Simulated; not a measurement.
**HfNbO2: a closer look at a trial structure**

Aim: for this structure of HfNbO2, compute bands, density of states and charges.

Program: an electronic-structure code. Level of theory: DFT PBE, scalar-relativistic, plane waves, PAW. These are calculated values, not measurements.

1 further run of the same task is left out (set aside as unsound or not needed). Runs told in other sessions of the task aren't counted.

### Step 1. Starting point

Symmetry: R-3m, No. 166, trigonal system. The conventional cell has a = 2.898 Å, b = 2.898 Å, c = 19.053 Å, α = 90.00°, β = 90.00°, γ = 120.00°. Hf (site symmetry -3m) is surrounded by 6 O at 2.34 Å. Nb (site symmetry -3m) has 6 O at 2.28 Å in its first shell of neighbours. O (site symmetry 3m) has 3 Nb at 2.28 Å and 3 Hf at 2.34 Å in its first shell of neighbours.

Structure file:

```
Hf Nb O
1.0
     1.44882    0.83648    6.35095
    -1.44882    0.83648    6.35095
     0.00000   -1.67295    6.35095
Hf Nb O
1 1 2
Direct
  0.50000 0.50000 0.50000
  0.00000 0.00000 0.00000
  0.74780 0.74780 0.74780
  0.25220 0.25220 0.25220
```

The cell was relaxed beforehand at this level, from a database cell with other species swapped in; it needn't be the stable form of this composition. At a tolerance of 0.05 Å it has space group R-3m (No. 166); it has 11.55 Å³/atom, an uncorrected energy of -1.77 eV/atom over the elements.

### Step 2. Static run: bands, density of states and charges

input.yaml

```yaml
crystal:
  lattice:
    - [1.4488196348, 0.8364764062, 6.3509508382]
    - [-1.4488196348, 0.8364764062, 6.3509508382]
    - [0.0, -1.6729528123, 6.3509508382]
  atoms:
    - { symbol: Hf, position: [0.5, 0.5, 0.5] }
    - { symbol: Nb, position: [0.0, 0.0, 0.0] }
    - { symbol: O, position: [0.7478013078, 0.7478013078, 0.7478013078] }
    - { symbol: O, position: [0.2521986922, 0.2521986922, 0.2521986922] }
basis:
  ecutwfc: 420
kpoints:
  mp_grid: { grid: [18, 18, 18] }
  band_path:
    path:
      - [[0.0, 0.0, 0.0], [0.5, 0.5, 0.5], [0.82176852, 0.17823148, 0.5]]
      - [[0.5, -0.17823148, 0.17823148], [0.5, 0.0, 0.0], [0.0, 0.0, 0.0], [0.33911574, -0.33911574, 0.0]]
      - [[0.66088426, 0.0, 0.33911574], [0.5, 0.0, 0.5], [0.0, 0.0, 0.0]]
    npoints: 14
hamiltonian:
  xc: pbe
scf:
  occupations: { method: gaussian, width: 0.1 }
  n_extra_bands: 10
output:
  forces: true
  stress: true
  eigenvalues: true
  populations: true
  dos: { projected: true, de: 0.02, nscf_kmesh: { grid: [22, 22, 22] } }
  bader: true
  write_density: true
  write_potential: true
  elf: true
  volumetric_format: npy
```

Command:

```sh
> dft run input.yaml --threads 1 --pin off --max-ram 2560MiB --backend cpu --events-out ev --progress --plain --runs-dir out
```

What it wrote:

```text
Warning: RAYON_NUM_THREADS=1 ignored (pool sized by the plan → 1); use --threads N
basis.fft_grid_basis auto: the FFT boxes are laid along the combinations [[1, -1, 0], [0, 1, 0], [0, -1, 1]] of the cell's own vectors, 2.898, 6.568 and 2.898 Å long. The dense box has 20×45×20 points. Along the cell's own vectors, as sized, it would have 45×45×45, 5.06 times as many. Of the 12 symmetry operations that the crystal satisfies within crystal.symmetry.tolerance (time reversal apart; of a slab, those that keep its plane) the dense box along the cell's own vectors carries 12, and the one as laid loses 8 of those. basis.fft_grid_basis: typed keeps the cell's own vectors: state it where this run's energies or levels are differenced outside the engine with another run's, or held beside a run that keeps those vectors. Those combinations have planes normal to reciprocal vector 3, as the cell's own vectors have. Each planar average written beside output.write_density, output.write_potential has a row for each plane of the box: 20. The volumetric files lie along those combinations, not along the cell's own vectors: a cube or XSF file states them, and fields.json those of NumPy files.
scf.n_extra_bands = 10 over 26 filled bands (N_el = 51.0): the run solves 36 bands
Engine: dft, x86_64-unknown-linux-gnu
Pseudopotentials: kind: paw
Pseudopotential: Hf, paw, valence charge 26, recommended cutoff 420 eV (normal), Hf.paw
Pseudopotential: Nb, paw, valence charge 13, recommended cutoff 420 eV (normal), Nb.paw
Pseudopotential: O, paw, valence charge 6, recommended cutoff 420 eV (normal), O.paw
Functional definition: PBE
  parameter kappa = 0.804
  parameter beta = 0.06672455060314922
  exchange = pbe_x(kappa = kappa, mu = beta*pi^2/3)
  correlation = pbe_c(beta = beta)
Crystal: 4 atoms, lattice volume = 46.180 Å³
Basis set: ecut = 420 eV, 879 PW (Γ), FFT grids on a1−a2, a2, −a2+a3, exchange–correlation on 40×90×40 points (8 copies of the dense FFT grid, shifted against one another)
Bands: 36, of which v1, the nominal top of the filled ones, is band 26 counted from 1 (25 counted from 0)
Symmetry: 12 space group operations
Space group: R-3m (ITA 166), of the structure as read, at distance tolerance 3.6e-5 Å
k-points: 580 of 5832
Non-local potential: Hf, projectors of the file, l = 0: 3, l = 1: 2, l = 2: 2, l = 3: 3
Non-local potential: Nb, projectors of the file, l = 0: 3, l = 1: 2, l = 2: 2, l = 3: 1
Non-local potential: O, projectors of the file, l = 0: 2, l = 1: 2, l = 2: 1
PAW form: soft (Blöchl's): semilocal exchange-correlation on the pseudo side does not see the compensation charge
PAW one-centre angular grid: Hf, 590 points (default); XC on 64 Gauss nodes
PAW one-centre angular grid: Nb, 590 points (default); XC on 64 Gauss nodes
PAW one-centre angular grid: O, 110 points (default); XC on 64 Gauss nodes
Initial density: superposition of atomic densities (neutral atoms: chi_scale 0, normalization atom), corrected by the library's trained network
Initial wavefunctions: pseudopotential atomic-orbital guess
Functional: x = pbe(κ = 0.804, μ = 0.2195149727645171), c = pbe(β = 0.06672455060314922)
SCF iter   1: F=—  HF=-21410.663970 eV  |F-HF|=—  |Δ(HF+E_count)|=         —  Δρ=7.75e-3  dr2=1.61e-2  ethr=1.77e-3  ⟨swp⟩=5.6  Hψ=79393  notcnv=0  defer=66
preconditioner: auto → Kerker (q_TF=auto, 2.774 Å⁻¹)  [metal: Δε(μ)=0.002 eV  Ē_g=19.954 eV  σ=0.100 eV  W_gap=0.01  n_scr=16 (ndim 8)  ℏωp=37.5 eV  f_vac=0.000  D(μ)=1.79/eV (n_scr^D=16)]
SCF iter   2: F=—  HF=-21410.664594 eV  |F-HF|=—  |Δ(HF+E_count)|=   6.24e-4  Δρ=4.25e-3  dr2=5.45e-3  ethr=3.15e-5  ⟨swp⟩=1.8  Hψ=27826  notcnv=0  defer=140
SCF iter   3: F=—  HF=-21410.664671 eV  |F-HF|=—  |Δ(HF+E_count)|=   7.71e-5  Δρ=4.95e-4  dr2=2.08e-4  ethr=1.07e-5  ⟨swp⟩=1.5  Hψ=21133  notcnv=0  defer=140
SCF iter   4: F=—  HF=-21410.664680 eV  |F-HF|=—  |Δ(HF+E_count)|=   9.04e-6  Δρ=2.33e-4  dr2=2.22e-5  ethr=4.09e-7  ⟨swp⟩=2.0  Hψ=31515  notcnv=0  defer=140
SCF iter   5: F=—  HF=-21410.664597 eV  |F-HF|=—  |Δ(HF+E_count)|=   8.31e-5  Δρ=1.37e-4  dr2=8.84e-6  ethr=4.35e-8  ⟨swp⟩=2.9  Hψ=35482  notcnv=0  defer=140
SCF iter   6: F=—  HF=-21410.664595 eV  |F-HF|=—  |Δ(HF+E_count)|=   2.07e-6  Δρ=3.85e-5  dr2=8.75e-7  ethr=1.73e-8  ⟨swp⟩=2.2  Hψ=31433  notcnv=0  defer=140
SCF iter   7: F=-21410.664595 eV  HF=-21410.664595 eV  |F-HF|=6.49e-9  |Δ(HF+E_count)|=   6.06e-8  Δρ=7.20e-6  dr2=2.71e-8  ethr=1.96e-10  ⟨swp⟩=10.6  Hψ=145532  notcnv=0
SCF 1 converged in 7 iterations: F = -21410.664595 eV  dr2 = 2.71e-8
NSCF: frozen V_eff on 101 k-points
NSCF: frozen V_eff on 1024 k-points
SCF converged after 7 iterations
Free energy (F): -21410.664595 eV
Harris-Foulkes:  -21410.664595 eV  (|F-HF|=6.49e-9)
Internal energy: -21410.655906 eV  (E = F + TS)
E sigma→0 (E₀):  -21410.660250 eV
Entropy (-TS):   -0.008689 eV (-2.172 meV/atom)
Fermi energy:    21.106765 eV
--- Per-component energies (eV) ---
  E_band       = 108.963674
  E_kinetic    = 1174.982518
  E_local      = -6703.468818  (includes V_loc(G=0)·N_el)
  E_nonlocal   = -1027.666122
  E_hartree    = 3044.979756
  E_xc         = -624.854446
  E_vxc        = -670.175769  (∫ρ·V_xc dr)
  E_paw        = -10316.811958  (= ΣΔE_a)
  E_vpaw       = 1245.318150  (= ΣTr[D̂ρ^β])
  E_aug_tail   = 0.004936  (compensation charges beyond the density's cutoff)
  E_ewald      = -6957.821773
  E_smearing   = -0.008689  (= −TS)
  E_closure    = 0.000000  (closes the sum)
  Σ components = -21410.664595   (vs F -21410.664595, Δ=0.00e0)
--- Forces (eV/Å), atoms counted from 1 ---
  atom   1  Hf     0.00000000     0.00000000    -0.00000000
  atom   2  Nb    -0.00000000     0.00000000     0.00000000
  atom   3  O     -0.00000000     0.00000000     0.00021715
  atom   4  O      0.00000000    -0.00000000    -0.00021715
  max |Σ_I F_I| component: 2.89e-19 eV/Å
--- Stress (GPa, compression-positive) ---
        0.003153       0.000000       0.000000
        0.000000       0.003153      -0.000000
        0.000000      -0.000000      -0.001582
  P = ⅓ Tr σ = 0.0016 GPa (0.016 kbar)
--- Band table (eV; the first three rows and the last of 580) ---
  k-point 0: bands = ["-41.6212", "-34.9790", "-11.4707", "-10.6064", "-10.3532", "-10.3532", "-9.6248", "-9.6248", "-0.3728", "0.8243", "8.4409", "8.4929", "8.4929", "8.5031", "8.5641", "8.5641", "8.6445", "11.8137", "15.2060", "15.2769", "15.2769", "16.5491", "16.5491", "17.1306", "20.0293", "20.6538", "20.6538", "22.0812", "22.4588", "22.4588", "23.2579", "23.2579", "25.9686", "26.4782", "26.4782", "28.7780"]
  k-point 1: bands = ["-41.6173", "-34.9735", "-11.4591", "-10.5991", "-10.3951", "-10.3619", "-9.6746", "-9.6350", "-0.3300", "0.8120", "8.4440", "8.4922", "8.4946", "8.5049", "8.5612", "8.5635", "8.6401", "11.9078", "15.0763", "15.2662", "15.2855", "16.3171", "16.4991", "17.2609", "20.0746", "20.5777", "20.7556", "22.2579", "22.3702", "22.5245", "23.2883", "23.3174", "25.7099", "26.4618", "26.8646", "28.7103"]
  k-point 2: bands = ["-41.6061", "-34.9574", "-11.4255", "-10.5780", "-10.5144", "-10.3870", "-9.8157", "-9.6644", "-0.2099", "0.7786", "8.4531", "8.4901", "8.4996", "8.5105", "8.5536", "8.5616", "8.6278", "12.1674", "14.7766", "15.1539", "15.3055", "15.7931", "16.3627", "17.6052", "20.1662", "20.4027", "21.0489", "22.0733", "22.6161", "22.7179", "23.4971", "23.5410", "25.3349", "26.4188", "27.6312", "28.5414"]
  k-point 579: bands = ["-41.6212", "-34.9790", "-11.4002", "-10.6947", "-10.3532", "-10.3532", "-9.6248", "-9.6248", "0.1999", "0.2322", "8.4327", "8.4924", "8.4924", "8.5014", "8.5640", "8.5640", "8.6445", "12.8902", "13.2798", "15.6852", "15.6852", "15.9658", "15.9658", "18.9017", "19.0889", "20.9676", "20.9676", "22.4320", "22.4320", "23.4546", "23.5662", "23.5662", "23.6965", "25.7952", "25.7952", "31.0936"]
--- Löwdin populations: 4 sites ---
  site symbol       q [e]
     0     Hf     25.3523
     1     Nb     12.3287
     2      O      6.6000
     3      O      6.6000
  spilling = 0.002333 (of n_electrons = 51.000000)
--- Bader charges: 4 sites ---
  site symbol  charge [e]  shift [e]
     0     Hf      1.3591     0.0014
     1     Nb      1.3360     0.0016
     2      O     -1.3475     0.0001
     3      O     -1.3476     0.0001
  estimated error of the sums over rays = 3.6e-4 e
```

Run time: 4.1 min. Hardware: 1 thread of AMD EPYC (Zen 3), shared host; peak memory 1.3 GiB.

By site:

| atom | Löwdin electrons | Bader charge (e) | Bader volume (Å³) |
| --- | --- | --- | --- |
| Hf1 | 25.35 | +1.36 | 13.2 |
| Nb2 | 12.33 | +1.34 | 12.8 |
| O3 | 6.60 | -1.35 | 10.1 |
| O4 | 6.60 | -1.35 | 10.1 |

bands.tsv at the labelled points (eV, zero at the Fermi level; the bands nearest the Fermi level):

```tsv
point	band 23	band 24	band 25	band 26	band 27	band 28	band 29	band 30
Γ	-4.56	-3.98	-1.08	-0.45	-0.45	0.97	1.35	1.35
T	-5.14	-2.21	-2.02	-0.14	-0.14	1.32	1.32	2.35
H2	-6.78	-0.53	-0.20	0.63	0.95	1.87	2.46	2.59
H0	-6.78	-0.53	-0.20	0.63	0.95	1.87	2.46	2.59
L	-5.73	-3.15	-2.59	2.30	2.73	2.74	3.05	4.05
Γ	-4.56	-3.98	-1.08	-0.45	-0.45	0.97	1.35	1.35
S0	-6.67	-0.47	-0.17	0.63	0.91	1.83	2.33	2.64
S2	-6.67	-0.47	-0.17	0.63	0.91	1.83	2.33	2.64
F	-5.08	-4.21	-1.62	1.25	2.13	2.33	3.82	4.33
Γ	-4.56	-3.98	-1.08	-0.45	-0.45	0.97	1.35	1.35
```

Counts of states by energy window (eV from the Fermi level), total and by projection:

| from | to | total | Hf 5d | Nb 4d | O 2p |
| --- | --- | --- | --- | --- | --- |
| -8 | -7 | 3.61 | 0.33 | 0.40 | 2.59 |
| -7 | -6 | 3.68 | 0.28 | 0.34 | 2.91 |
| -6 | -5 | 2.49 | 0.15 | 0.21 | 2.08 |
| -5 | -4 | 0.19 | 0.01 | 0.01 | 0.16 |
| -4 | -3 | 0.49 | 0.14 | 0.27 | 0.05 |
| -3 | -2 | 1.12 | 0.28 | 0.62 | 0.14 |
| -2 | -1 | 1.65 | 0.61 | 0.70 | 0.26 |
| -1 | 0 | 1.69 | 0.58 | 0.82 | 0.20 |
| 0 | 1 | 1.67 | 0.62 | 0.78 | 0.12 |
| 1 | 2 | 2.69 | 0.78 | 1.34 | 0.14 |
| 2 | 3 | 4.51 | 0.98 | 2.64 | 0.40 |
| 3 | 4 | 1.63 | 0.67 | 0.52 | 0.18 |
| 4 | 5 | 3.05 | 1.93 | 0.29 | 0.49 |
| 5 | 6 | 2.54 | 1.33 | 0.31 | 0.48 |

Below -8 eV lie 36 or so more states.

Axes a, b and c in the maps are those of this run's conventional cell (a, b, c = 2.898, 2.898, 19.053 Å).

Density in a lattice plane of the grid's cell (edges 2.90 and 19.05 Å, at 0.000 of the third edge), which holds Hf and Nb and O.

Ten even steps from '0' (0.10 e/Å³) to '9' (32.66 e/Å³):
```
000000
000000
000000
000000
200000
000000
000000
000000
000000
940004
000000
000000
000000
000000
200000
000000
000000
000000
000000
110001
```
Columns run along the first of these edges and rows up along the second, over one cell in 6 and 20 even steps from the bottom left corner. Atoms in the plane (fractional): Hf at (1.00, 0.50), Nb at (0.00, 0.00), O at (1.00, 0.75), O at (1.00, 0.25).

ELF in the same plane.

Values, 12 rows by 6 columns:
```
0.07 0.13 0.53 0.72 0.53 0.14
0.48 0.29 0.36 0.54 0.37 0.29
0.29 0.78 0.51 0.07 0.51 0.78
0.34 0.28 0.43 0.61 0.43 0.28
0.05 0.13 0.53 0.72 0.52 0.13
0.76 0.81 0.39 0.28 0.39 0.81
0.05 0.13 0.52 0.72 0.53 0.13
0.34 0.28 0.43 0.61 0.43 0.28
0.29 0.78 0.51 0.07 0.51 0.78
0.48 0.29 0.37 0.54 0.36 0.29
0.07 0.14 0.53 0.72 0.53 0.13
0.05 0.72 0.45 0.30 0.45 0.72
```
Columns run along the first of these edges and rows up along the second, over one cell in 6 and 12 even steps from the bottom left corner. Atoms in the plane (fractional): Hf at (1.00, 0.50), Nb at (0.00, 0.00), O at (1.00, 0.75), O at (1.00, 0.25).

Both are smooth fields of the valence electrons: close to the nuclei they are not physical.

Outside the cores ELF peaks at 0.83 in the shell around O, 0.7 Å from O; 0.60 between the atoms, 1.7 Å from Hf.

### Step 3. A further run, with the input changed

input.yaml

```yaml
crystal:
  lattice:
    - [1.4488196348, 0.8364764062, 6.3509508382]
    - [-1.4488196348, 0.8364764062, 6.3509508382]
    - [0.0, -1.6729528123, 6.3509508382]
  atoms:
    - { symbol: Hf, position: [0.5, 0.5, 0.5] }
    - { symbol: Nb, position: [0.0, 0.0, 0.0] }
    - { symbol: O, position: [0.7478013078, 0.7478013078, 0.7478013078] }
    - { symbol: O, position: [0.2521986922, 0.2521986922, 0.2521986922] }
basis:
  ecutwfc: "80 eV"
kpoints:
  mp_grid: { grid: [18, 18, 18] }
hamiltonian:
  xc: pbe
scf:
  occupations: { method: gaussian, width: 0.1 }
  max_iter: 75
output:
  forces: true
  eigenvalues: true
  stress: true
```

Command:

```sh
> dft run input.yaml --threads 1 --pin off --max-ram 2560MiB --backend cpu --events-out ev --progress --plain --runs-dir out
```

What it wrote (excerpt; [...] marks lines left out):

```text
Warning: basis.ecutwfc = 80 eV is below the records' recommended 420 eV, and the density's cutoff is lower with it unless basis.ecutrho_ratio is high enough to keep the records' density cutoff: compare with a run at a higher cutoff
Warning: RAYON_NUM_THREADS=1 ignored (pool sized by the plan → 1); use --threads N
[...]
[... 5 set-up lines as earlier in the session ...]
[...]
Crystal: 4 atoms, lattice volume = 46.180 Å³
Basis set: ecut = 80 eV, 75 PW (Γ), FFT grids on a1−a3, a2−a3, a3, exchange–correlation on 30×30×40 points (8 copies of the dense FFT grid, shifted against one another)
Bands: 31, of which v1, the nominal top of the filled ones, is band 26 counted from 1 (25 counted from 0)
[... 2 set-up lines as earlier in the session ...]
k-points: 580 of 5832
[...]
SCF iter   1: F=—  HF=-20951.341369 eV  |F-HF|=—  |Δ(HF+E_count)|=         —  Δρ=1.36e0  dr2=6.54e2  ethr=1.77e-3  ⟨swp⟩=1.0  Hψ=43363  notcnv=0
[...]
SCF iter  13: F=-20349.200797 eV  HF=-20349.200797 eV  |F-HF|=6.77e-10  |Δ(HF+E_count)|=   2.01e-8  Δρ=2.87e-6  dr2=3.69e-9  ethr=1.96e-10  ⟨swp⟩=7.3  Hψ=55494  notcnv=0
[...]
SCF converged after 13 iterations
Free energy (F): -20349.200797 eV
[...]
E sigma→0 (E₀):  -20349.194329 eV
Entropy (-TS):   -0.012936 eV (-3.234 meV/atom)
Fermi energy:    23.441972 eV
[...]
--- Forces (eV/Å), atoms counted from 1 ---
  atom   1  Hf     0.00000000    -0.00000000     0.00000000
  atom   2  Nb    -0.00000000     0.00000000    -0.00000000
  atom   3  O      0.00000000     0.00000000     8.28326684
  atom   4  O     -0.00000000    -0.00000000    -8.28326684
[...]
--- Stress (GPa, compression-positive) ---
     -267.797654      -0.000000      -0.000000
       -0.000000    -267.797654      -0.000000
       -0.000000      -0.000000    -593.491632
  P = ⅓ Tr σ = -376.3623 GPa (-3763.623 kbar)
--- Band table (eV; the first three rows and the last of 580) ---
[...]
```

Run time: 26 s. Hardware: 1 thread of AMD EPYC (Zen 3), shared host; peak memory 0.46 GiB.

### Step 4. Can this result be trusted?

The program finished normally, with warnings (cutoff below recommended). It gives a pressure of -376 GPa and a largest force of 8.3 eV/Å, far from the sound run.

In the input, basis.ecutwfc is 80 eV. With so few plane waves the basis is incomplete by a wide margin. The potentials' recommended cutoff is 420 eV.

To undo it: set basis.ecutwfc to 420.

| run | ending | energy change | pressure (GPa) | gap (eV) | force (eV/Å) | cycles | time |
| --- | --- | --- | --- | --- | --- | --- | --- |
| step 2 | converged | 0 | 0.0 | 0.00 | 0.00 | 7 | 4.1 min |
| altered | converged | +265.37 eV/atom | -376.4 | 0.00 | 8.28 | 13 | 26 s |

Changing the cutoff moves the energy by +265.37 eV/atom, and the pressure goes from 0.0 to -376.4 GPa and the largest force goes from 0.00 to 8.28 eV/Å. The lower cutoff gives the higher energy: the smaller basis describes the state less well. The log warns that the cutoff is under what these potentials recommend, so the shift is basis error.

### Step 5. What came out

| quantity | value |
| --- | --- |
| gap | none (metal) |
| states at the Fermi level | 1.31 per eV per cell |
| Bader charges | Hf +1.36, Nb +1.34, O -1.35 e |

It comes out metallic. Of the projected weight within 0.25 eV of the Fermi level, the largest part is Nb 4d (56 %) and Hf 5d (30 %). Bader charges reach 1.4 e, so charge transfer in this metal is strong. These runs have no spin-orbit coupling; with Hf it would split and shift bands. The final runs have no spin polarisation, so a magnetic state may lie lower.
